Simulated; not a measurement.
**BaTiO3: stress in a strained cell**

BaTiO3 is deformed so: equal xx and yy strain of +3 %. What stress and forces result, by LAPW, PAW and all-electron datasets made for the crystal?

Program: an electronic-structure code. Level of theory: DFT PBEsol, scalar-relativistic. These are calculated values, not measurements.

## Step 1: The structure to begin with

It takes space group P4/mmm (No. 123, tetragonal). Conventional cell: a = 4.000 Å, b = 4.000 Å, c = 4.018 Å, α = 90.00°, β = 90.00°, γ = 90.00°. Ba (site symmetry 4/mmm) is surrounded by 12 O at 2.83 Å. Ti (site symmetry 4/mmm) is surrounded by 6 O at 2.00 to 2.01 Å. Around O (site symmetry 4/mmm) lie 2 Ti at 2.01 Å and 4 Ba at 2.83 Å. Around O (site symmetry mmm) lie 2 Ti at 2.00 Å and 4 Ba at 2.83 Å.

Coordinates:

```
Ba Ti O
1.0
     3.99980    0.00000    0.00000
     0.00000    3.99980    0.00000
     0.00000    0.00000    4.01800
Ba Ti O
1 1 3
Direct
  0.00000 0.00000 0.00000
  0.50000 0.50000 0.50000
  0.50000 0.50000 0.00000
  0.50000 0.00000 0.50000
  0.00000 0.50000 0.50000
```

Atoms are numbered in the order of the input: Ba1, Ti2, O3, O4, O5.

## Step 2: The deformed structure

Space group P4/mmm before, P4/mmm after.

## Step 3: Full-potential LAPW

input.yaml reads:

```yaml
crystal:
  lattice:
    - [4.119794, 0.0, 0.0]
    - [0.0, 4.119794, 0.0]
    - [0.0, 0.0, 4.018]
  atoms:
    - { symbol: Ba, position: [0.0, 0.0, 0.0] }
    - { symbol: Ti, position: [0.5, 0.5, 0.5] }
    - { symbol: O, position: [0.5, 0.5, 0.0] }
    - { symbol: O, position: [0.5, 0.0, 0.5] }
    - { symbol: O, position: [0.0, 0.5, 0.5] }
kpoints:
  mp_grid: { grid: [7, 7, 7] }
  band_path:
    path:
      - [0.0, 0.0, 0.0]
      - [0.0, 0.5, 0.0]
      - [0.5, 0.5, 0.0]
      - [0.0, 0.0, 0.0]
      - [0.0, 0.0, 0.5]
      - [0.0, 0.5, 0.5]
      - [0.5, 0.5, 0.5]
      - [0.0, 0.0, 0.5]
      - [0.0, 0.5, 0.0]
    npoints: 5
scf:
  occupations: { method: fermi_dirac, width: 0.03 }
hamiltonian:
  xc: pbesol
  pseudopotentials: { kind: all_electron, lapw: { basis_error: 0.001 } }
output:
  forces: true
  stress: true
  eigenvalues: true
```

Run with:

```bash
> dft run input.yaml --threads 2 --pin off --max-ram 8192MiB --backend cpu --events-out ev --progress --plain --runs-dir out
```

Log, shortened:

```text
LAPW: plane waves up to 10.045 Å⁻¹, error target 1.0e-3 eV per atom; small_component_spin mean_spin; O in spheres of 0.935 Å, 8 of its electrons in bands, Dirac shells []; Ti in spheres of 1.074 Å, 20 of its electrons in bands, Dirac shells []; Ba in spheres of 1.157 Å, 28 of its [...]
Pseudopotentials: kind: all_electron
Pseudopotential: Ba, LAPW, valence charge 28, Koelling and Harmon's equation, gaussian nucleus
Pseudopotential: Ti, LAPW, valence charge 20, Koelling and Harmon's equation, gaussian nucleus
Pseudopotential: O, LAPW, valence charge 8, Koelling and Harmon's equation, gaussian nucleus
Functional definition: PBEsol
[...]
Crystal: 5 atoms, lattice volume = 68.196 Å³
Basis set: ecut = 384.44779005215474 eV, 1189 PW (Γ), exchange–correlation at level 2
Bands: 44, of which v1, the nominal top of the filled ones, is band 36 counted from 1 (35 counted from 0)
Symmetry: 16 space group operations
Space group: P4/mmm (ITA 123), of the structure as read, at distance tolerance 4.1e-5 Å
k-points: 40 of 343
[...]
SCF iter   1: F=—  HF=-250632.625706 eV  |F-HF|=—  |Δ(HF+E_count)|=         —  Δρ=1.25e-1  dr2=1.34e1  ethr=1.86e-2  ⟨swp⟩=2.0  Hψ=11296  notcnv=0
[...]
the basis was enlarged: its passes take 2.0 MiB over the memory plan, 2 of 2 planned eigensolver slots
[...]
SCF iter  14: F=-250626.508318 eV  HF=-250626.508318 eV  |F-HF|=2.27e-8  |Δ(HF+E_count)|=   1.10e-7  Δρ=5.81e-6  dr2=2.62e-8  ethr=1.67e-10  ⟨swp⟩=3.0  Hψ=5620  notcnv=0
[...]
NSCF: frozen V_eff on 41 k-points
SCF converged after 14 iterations
Free energy (F): -250626.508318 eV
[...]
E sigma→0 (E₀):  -250626.508318 eV
Fermi energy:    11.959530 eV
[...]
--- Forces (eV/Å), atoms counted from 1 ---
  atom   1  Ba     0.00000000    -0.00000000    -0.00000000
  atom   2  Ti     0.00000000    -0.00000000    -0.00000000
  atom   3  O     -0.00000000    -0.00000000     0.00000000
  atom   4  O     -0.00000000     0.00000000     0.00000000
  atom   5  O     -0.00000000    -0.00000000    -0.00000000
[...]
--- Stress (GPa, compression-positive) ---
      -13.809443       0.000000       0.000000
        0.000000     -13.809443       0.000000
        0.000000       0.000000     -10.293567
  P = ⅓ Tr σ = -12.6375 GPa (-126.375 kbar)
--- Band table (eV; the first three rows and the last of 40) ---
[...]
```

Run time: 39 s. Hardware: 2 threads of Intel Xeon Platinum 8488C (Sapphire Rapids), shared host; peak memory 0.66 GiB.

In short: pressure -12.64 GPa; gap 1.59 eV, indirect from A to Γ.

## Step 4: PAW on the default files

input.yaml reads:

```yaml
crystal:
  lattice:
    - [4.119794, 0.0, 0.0]
    - [0.0, 4.119794, 0.0]
    - [0.0, 0.0, 4.018]
  atoms:
    - { symbol: Ba, position: [0.0, 0.0, 0.0] }
    - { symbol: Ti, position: [0.5, 0.5, 0.5] }
    - { symbol: O, position: [0.5, 0.5, 0.0] }
    - { symbol: O, position: [0.5, 0.0, 0.5] }
    - { symbol: O, position: [0.0, 0.5, 0.5] }
kpoints:
  mp_grid: { grid: [7, 7, 7] }
scf:
  occupations: { method: fermi_dirac, width: 0.03 }
hamiltonian:
  xc: pbesol
  pseudopotentials: { kind: paw }
output:
  forces: true
  stress: true
  eigenvalues: true
  efg: { contact_densities: true }
```

Run with:

```bash
> dft run input.yaml --threads 2 --pin off --max-ram 8192MiB --backend cpu --events-out ev --progress --plain --runs-dir out
```

Log, shortened:

```text
Ba: output.efg is read without spin–orbit coupling, which moves field gradients at and beside such atoms by some per cent and up to a factor of two; PAW files take it under magnetization.noncollinear and magnetization.spin_orbit
[...]
Pseudopotentials: kind: paw
Pseudopotential: Ba, paw, valence charge 10, recommended cutoff 420 eV (normal)
Pseudopotential: Ti, paw, valence charge 12, recommended cutoff 420 eV (normal)
Pseudopotential: O, paw, valence charge 6, recommended cutoff 420 eV (normal)
[... 1 set-up line as earlier in the session ...]
[...]
Crystal: 5 atoms, lattice volume = 68.196 Å³
Basis set: ecut = 420 eV, 1341 PW (Γ), exchange–correlation on 60×60×54 points (8 copies of the dense FFT grid, shifted against one another)
Bands: 25, of which v1, the nominal top of the filled ones, is band 20 counted from 1 (19 counted from 0)
[... 1 set-up line as earlier in the session ...]
[...]
--- Stress (GPa, compression-positive) ---
      -13.836138       0.000000       0.000000
        0.000000     -13.836138       0.000000
        0.000000       0.000000     -10.310456
  P = ⅓ Tr σ = -12.6609 GPa (-126.609 kbar)
--- PAW observables at the nuclei: V_zz in 10²¹ V/m², potentials from the cell's mean, atoms counted from 1 ---
  atom   1  Ba V_zz =    -0.195975   η = 0.0000   by run symmetry: allowed
            electrostatic potential = -9626.684431 V   contact ρ = 2062632.235037 e/Å³
  atom   2  Ti V_zz =    -2.094128   η = 0.0000   by run symmetry: allowed
            electrostatic potential = -2528.442438 V   contact ρ = 56643.548599 e/Å³
  atom   3  O  V_zz =    +2.176928   η = 0.0000   by run symmetry: allowed
            electrostatic potential = -626.366737 V   contact ρ = 2144.099640 e/Å³
[...]
            electrostatic potential = -626.433227 V   contact ρ = 2144.083629 e/Å³
[...]
            electrostatic potential = -626.433227 V   contact ρ = 2144.083629 e/Å³
--- Band table (eV; the first three rows and the last of 40) ---
[... band rows left out ...]
[...]
```

Run time: 5 s. Hardware: 2 threads of Intel Xeon Platinum 8488C (Sapphire Rapids), shared host; peak memory 0.51 GiB.

Result: pressure -12.66 GPa; gap on the k mesh 1.66 eV (an odd mesh misses the zone boundary); Vzz Ba1 -0.20 (η = 0.00), Ti2 -2.09 (η = 0.00), O3 2.18 (η = 0.00), O4 3.25 (η = 0.25) (10²¹ V/m²).

## Step 5: All-electron PAW on datasets made for the crystal

input.yaml: that of step 4 with these lines changed.

```diff
@@ -17,3 +17,3 @@
   xc: pbesol
-  pseudopotentials: { kind: paw }
+  pseudopotentials: { kind: all_electron, datasets: crystal }
 output:
```

Run with:

```bash
> dft run input.yaml --threads 2 --pin off --max-ram 8192MiB --backend cpu --events-out ev --progress --plain --runs-dir out
```

Log, shortened:

```text
[...]
Ba: output.efg is read without spin–orbit coupling, which moves field gradients at and beside such atoms by some per cent and up to a factor of two; PAW files take it under magnetization.noncollinear and magnetization.spin_orbit
[...]
[... 1 set-up line as earlier in the session ...]
Pseudopotential: Ba, paw, valence charge 10, recommended cutoff 480 eV (normal), Koelling and Harmon's equation, gaussian nucleus
Pseudopotential: Ti, paw, valence charge 12, recommended cutoff 480 eV (normal), Koelling and Harmon's equation, gaussian nucleus
Pseudopotential: O, paw, valence charge 6, recommended cutoff 480 eV (normal), Koelling and Harmon's equation, gaussian nucleus
[... 1 set-up line as earlier in the session ...]
[...]
Crystal: 5 atoms, lattice volume = 68.196 Å³
Basis set: ecut = 480 eV, 1639 PW (Γ), exchange–correlation on 60×60×60 points (8 copies of the dense FFT grid, shifted against one another)
[...]
--- Stress (GPa, compression-positive) ---
      -13.810957       0.000000       0.000000
        0.000000     -13.810957       0.000000
        0.000000       0.000000     -10.294614
  P = ⅓ Tr σ = -12.6388 GPa (-126.388 kbar)
--- PAW observables at the nuclei: V_zz in 10²¹ V/m², potentials from the cell's mean, atoms counted from 1 ---
  atom   1  Ba V_zz =    -0.196084   η = 0.0000   by run symmetry: allowed
            electrostatic potential = -9624.338455 V   contact ρ = 2062249.661041 e/Å³
  atom   2  Ti V_zz =    -2.069050   η = 0.0000   by run symmetry: allowed
            electrostatic potential = -2526.883350 V   contact ρ = 56690.558157 e/Å³
  atom   3  O  V_zz =    +2.084294   η = 0.0000   by run symmetry: allowed
            electrostatic potential = -625.597164 V   contact ρ = 2144.620289 e/Å³
[...]
            electrostatic potential = -625.668695 V   contact ρ = 2144.603727 e/Å³
[...]
            electrostatic potential = -625.668695 V   contact ρ = 2144.603727 e/Å³
--- Band table (eV; the first three rows and the last of 40) ---
[... band rows left out ...]
[...]
```

It took 16 s on 2 threads of Intel Xeon Platinum 8488C (Sapphire Rapids), shared host; peak memory 0.88 GiB.

Read from it: pressure -12.64 GPa; gap on the k mesh 1.66 eV (an odd mesh misses the zone boundary); Vzz Ba1 -0.20 (η = 0.00), Ti2 -2.07 (η = 0.00), O3 2.08 (η = 0.00), O4 3.15 (η = 0.25) (10²¹ V/m²).

## Step 6: Side by side

Stress (GPa, compression positive):

| method | xx | yy | zz | yz | xz | xy |
| --- | --- | --- | --- | --- | --- | --- |
| LAPW | -13.81 | -13.81 | -10.29 | 0.00 | 0.00 | 0.00 |
| PAW | -13.84 | -13.84 | -10.31 | 0.00 | 0.00 | 0.00 |
| crystal datasets | -13.81 | -13.81 | -10.29 | 0.00 | 0.00 | 0.00 |

| method | pressure (GPa) | gap on the k mesh (eV) | Vzz Ba1 (10²¹ V/m²) | Vzz Ti2 (10²¹ V/m²) | Vzz O3 (10²¹ V/m²) | SCF cycles, all passes |
| --- | --- | --- | --- | --- | --- | --- |
| LAPW | -12.64 | 1.66 | – | – | – | 14 |
| PAW | -12.66 | 1.66 | -0.20 | -2.09 | 2.18 | 6 |
| crystal datasets | -12.64 | 1.66 | -0.20 | -2.07 | 2.08 | 12 |

## Step 7: What came out

```
                                 quantity                                                 value
                                 pressure  LAPW -12.64, PAW -12.66, crystal datasets -12.64 GPa
largest shear or deviatoric stress (LAPW)                                              2.34 GPa
```

**Reading.** The largest part of the stress beyond the pressure is 2.34 GPa in size, in the zz component; the atoms are carried along and not relaxed. No run of the undeformed cell stands beside it, so the pressure holds what the given cell had before the change. PAW: stress within 0.03 GPa of LAPW. Crystal datasets: stress within 0.01 GPa of LAPW. Spin-orbit coupling is left out, though the cell holds Ba; in elements this heavy it can shift bands and gaps by tenths of an eV.

These are semilocal Kohn-Sham gaps, which aren't the measured quantity. Such gaps usually fall short of the measured ones.
